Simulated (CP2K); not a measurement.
# Two attempts at C14H10 (SMILES c1ccc2c(c1)ccc1ccccc12)

Aim: a single-point energy of C14H10 at PM3.

The results are computed with CP2K 2026.2.

4 further runs of the same task are left out: 4 set aside as unsound or not needed.

**Experimental background.**

The adiabatic ionisation energy is 7.88 ± 0.02 eV from photoelectron spectra of a seeded supersonic helium beam, taken at a photon energy of 9 eV [4]. An earlier resonant two-photon ionisation experiment, quoted in the same work, gave 7.903 ± 0.005 eV [4]. The difference is about the uncertainty of the first value. A further photoelectron peak at 8.07 eV is tentatively assigned to the onset of ionisation into a low-lying excited state of the cation [4]. For the neutral molecule, the S₁←S₀ origin is at 29329.8 cm⁻¹, a value quoted from earlier work [3]. In a neon matrix at 6 K, absorption places this very weak origin at 3412 ± 3 Å, the S₂←S₀ origin at 2844 ± 3 Å, and the strongest peak, attributed to the β-band origin, at 2428 ± 3 Å [1]. These are 0–0 positions; vertical excitation energies computed at the ground-state geometry should lie higher.

In the C–H stretching region, the strongest band of the jet-cooled molecule is at 3065.3 cm⁻¹, measured by IR-UV ion dip spectroscopy [3]. Anharmonicity puts unscaled harmonic C–H frequencies roughly 4% higher. Thermogravimetry of a secondary standard gave a vaporisation enthalpy of 77.9 ± 1.4 kJ/mol at 298.15 K [2]. Phenanthrene is solid at that temperature, so the value refers to the supercooled liquid and measures intermolecular cohesion rather than a property of the isolated molecule.

Sources

[1] "On the relevance of polyynyl-substituted PAHs to astrophysics" (2012, arXiv:1204.0887)
[2] "7-Methoxy-4-methylcoumarin: Standard Molar Enthalpy of Formation Prediction in the Gas Phase Using Machine Learning and Its Comparison to the Experimental Data" (2023, doi:10.1021/acsomega.3c06756)
[3] "High-resolution IR absorption spectroscopy of polycyclic aromatic hydrocarbons in the 3 {\mu}m region: Role of periphery" (2016, arXiv:1609.09325)
[4] "Dissociative photoionization of polycyclic aromatic hydrocarbon molecules carrying an ethynyl group" (2015, arXiv:1508.00259)

The runs below aren't set against these values.

## (1) The structure to begin with

The species is C14H10 (24 atoms), meant as a singlet with charge 0. As SMILES, `c1ccc2c(c1)ccc1ccccc12`. Geometry: relaxed at GFN2-xTB.

Some bond lengths: C1–C2 1.395 Å, C2–C3 1.373 Å, C3–C4 1.404 Å, C4–C5 1.415 Å, C1–C6 1.371 Å, C5–C6 1.404 Å, C5–C7 1.424 Å, C7–C8 1.351 Å, C8–C9 1.424 Å, C9–C10 1.404 Å, C10–C11 1.371 Å, C11–C12 1.395 Å, C12–C13 1.373 Å, C4–C14 1.443 Å, C9–C14 1.415 Å, C13–C14 1.404 Å. Some angles: C1–C2–C3 120.5°, C2–C1–C6 119.6°, C2–C3–C4 121.4°, C3–C4–C5 117.8°, C3–C4–C14 123.1°, C5–C4–C14 119.1°, C4–C5–C6 119.7°, C4–C5–C7 119.9°, C6–C5–C7 120.4°, C1–C6–C5 121.0°.

## (2) First attempt

The input, job.inp:

```
&FORCE_EVAL
  METHOD QUICKSTEP
  &DFT
    CHARGE 0
    MULTIPLICITY 1
    &QS
      METHOD PM3
      EPS_DEFAULT 1.0E-10
      &SE
        &COULOMB
          CUTOFF [angstrom] 50
          RC_RANGE [angstrom] 0
        &END COULOMB
        &EXCHANGE
          CUTOFF [angstrom] 50
          RC_RANGE [angstrom] 0
        &END EXCHANGE
      &END SE
    &END QS
    &POISSON
      PERIODIC NONE
      POISSON_SOLVER ANALYTIC
    &END POISSON
    # self-consistent field
    &SCF
      SCF_GUESS ATOMIC
      EPS_SCF 1.0E-06
      MAX_SCF 40
      &OT ON
        MINIMIZER CG
        PRECONDITIONER FULL_ALL
      &END OT
      &OUTER_SCF
        EPS_SCF 1.0E-06
        MAX_SCF 10
      &END OUTER_SCF
    &END SCF
    # extra output
    &PRINT
      &MOMENTS
        PERIODIC F
        REFERENCE COM
        MAX_MOMENT 1
      &END MOMENTS
      &MO_CUBES
        NLUMO 5
        NHOMO -1
        WRITE_CUBE F
      &END MO_CUBES
      &HIRSHFELD OFF
      &END HIRSHFELD
    &END PRINT
  &END DFT
  # atoms, cell and kinds
  &SUBSYS
    # vacuum box
    &CELL
      ABC [angstrom] 19.1 13.5 14.9
      PERIODIC NONE
    &END CELL
    &COORD
      C     -3.474800    -0.686300     0.087310
      C     -2.757790    -1.191780     1.172090
      C     -1.401480    -0.996570     1.261910
      C     -0.696860    -0.288190     0.275140
      C     -1.430570     0.223670    -0.821320
      C     -2.816510     0.010440    -0.892610
      C     -0.760090     0.952170    -1.844940
      C      0.573150     1.165230    -1.789600
      C      1.352060     0.665980    -0.706500
      C      2.737080     0.892700    -0.664190
      C      3.498730     0.416470     0.371170
      C      2.889500    -0.303990     1.398910
      C      1.536610    -0.537230     1.378680
      C      0.727550    -0.063470     0.332960
      H     -4.541320    -0.846400     0.024510
      H     -3.274970    -1.740610     1.945900
      H     -0.877670    -1.400430     2.113760
      H     -3.357910     0.409270    -1.739150
      H     -1.348760     1.331610    -2.668380
      H      1.079580     1.718760    -2.568050
      H      3.194410     1.452550    -1.468010
      H      4.563740     0.595090     0.396070
      H      3.488110    -0.680720     2.215690
      H      1.098200    -1.098270     2.188650
    &END COORD
    &TOPOLOGY
      &CENTER_COORDINATES
      &END CENTER_COORDINATES
    &END TOPOLOGY
  &END SUBSYS
&END FORCE_EVAL

&GLOBAL
  PROJECT job
  RUN_TYPE SCF
  PRINT_LEVEL MEDIUM
&END GLOBAL
```

Launch:

```
$ OMP_NUM_THREADS=1 cp2k.psmp -i job.inp > job.out 2>&1
```

Output:

```text
*******************************************************************************
 *   ___                                                                       *
 *  /   \                                                                      *
 * [ABORT]                                                                     *
 *  \___/                    invalid value for enumeration:SCF                 *
 *    |                                                                        *
 *  O/|                                                                        *
 * /| |                                                                        *
 * / \                                     input/input_enumeration_types.F:215 *
 *******************************************************************************

 ===== Routine Calling Stack =====

            4 val_create_parsing
            3 section_vals_parse
            2 section_vals_parse
            1 read_input
```

It took 1 s on 1 thread of Intel Xeon Platinum 8259CL at 2.50GHz (Skylake/Cascade Lake), shared host; peak memory 0.16 GiB.

## (3) Reading the log

The input was rejected.

The log says `\___/                    invalid value for enumeration:SCF`. What is wrong: unknown run type.

## (4) The mended input

The input, run.inp:

```
&force_eval
  method QUICKSTEP
  &dft
    charge 0
    multiplicity 1
    &qs
      method PM3
      eps_default 1.0E-10
      &se
        &coulomb
          cutoff [angstrom] 50
          rc_range [angstrom] 0
        &end coulomb
        &exchange
          cutoff [angstrom] 50
          rc_range [angstrom] 0
        &end exchange
      &end se
    &end qs
    &poisson
      periodic NONE
      poisson_solver ANALYTIC
    &end poisson
    &scf
      scf_guess ATOMIC
      eps_scf 1.0E-06
      max_scf 40
      &ot ON
        minimizer CG
        preconditioner FULL_ALL
      &end ot
      &outer_scf
        eps_scf 1.0E-06
        max_scf 10
      &end outer_scf
    &end scf
    &print
      &moments
        periodic F
        reference COM
        max_moment 1
      &end moments
      &mo_cubes
        nlumo 5
        nhomo -1
        write_cube F
      &end mo_cubes
      &hirshfeld OFF
      &end hirshfeld
    &end print
  &end dft
  &subsys
    &cell
      abc [angstrom] 19.1 13.5 14.9
      periodic NONE
    &end cell
    &coord
      C     -3.474800    -0.686300     0.087310
      C     -2.757790    -1.191780     1.172090
      C     -1.401480    -0.996570     1.261910
      C     -0.696860    -0.288190     0.275140
      C     -1.430570     0.223670    -0.821320
      C     -2.816510     0.010440    -0.892610
      C     -0.760090     0.952170    -1.844940
      C      0.573150     1.165230    -1.789600
      C      1.352060     0.665980    -0.706500
      C      2.737080     0.892700    -0.664190
      C      3.498730     0.416470     0.371170
      C      2.889500    -0.303990     1.398910
      C      1.536610    -0.537230     1.378680
      C      0.727550    -0.063470     0.332960
      H     -4.541320    -0.846400     0.024510
      H     -3.274970    -1.740610     1.945900
      H     -0.877670    -1.400430     2.113760
      H     -3.357910     0.409270    -1.739150
      H     -1.348760     1.331610    -2.668380
      H      1.079580     1.718760    -2.568050
      H      3.194410     1.452550    -1.468010
      H      4.563740     0.595090     0.396070
      H      3.488110    -0.680720     2.215690
      H      1.098200    -1.098270     2.188650
    &end coord
    &topology
      &center_coordinates
      &end center_coordinates
    &end topology
  &end subsys
&end force_eval

&global
  project_name run
  run_type ENERGY
  print_level MEDIUM
&end global
```

Launch:

```
$ OMP_NUM_THREADS=1 cp2k.psmp -i run.inp -o run.out
```

Output:

```text
CP2K| version string:                                       CP2K version 2026.2
[...]
 GLOBAL| Method name                                                        CP2K
[...]
 GLOBAL| Run type                                                         ENERGY
[...]
                             - Atoms:                                         24
[...]
                             - Spherical basis functions:                     66
[...]
 Number of electrons:                                                         66
[...]
     1 OT CG       0.15E+00    0.1     0.26836295       -47.5862815031 -4.76E+01
[...]
    12 OT CG       0.35E+00    0.0     0.00000035       -66.5827778034 -7.74E-10
  *** SCF run converged in    12 steps ***
  Core-core repulsion energy [eV]:                           9118.71843031767821
  Core Hamiltonian energy [eV]:                             -2738.75142988620928
  Two-electron integral energy [eV]:                       -16383.55305095109361
  Electronic energy [eV]:                                  -10930.52795536175654
  Total energy [eV]:                                        -1811.80952504407810
  Atomic reference energy [eV]:                              1814.29248840945911
  Heat of formation [kcal/mol]:                                57.25849998879789
[...]
 SE_DIPOLE| Moment [Debye]         -0.00026805       0.00111758       0.00065280
 SE_DIPOLE| Derivative [a.u.]       0.00000000       0.00000000       0.00000000
 *** WARNING in qs_scf_post_se.F:140 :: Printing of MO cube files not ***
 *** implemented for Semi-Empirical method.                           ***
 ENERGY| Total FORCE_EVAL ( QS ) energy [hartree]            -66.582777803398699
[...]
```

It took 2.8 s on 1 thread of Intel Xeon Platinum 8259CL at 2.50GHz (Skylake/Cascade Lake), shared host; peak memory 0.19 GiB.

## (5) What came out

Level: PM3.

| quantity | value |
| --- | --- |
| total energy | -66.58278 Eh |
| dipole moment | 0.00 D |
| heat of formation | 57.3 kcal/mol |
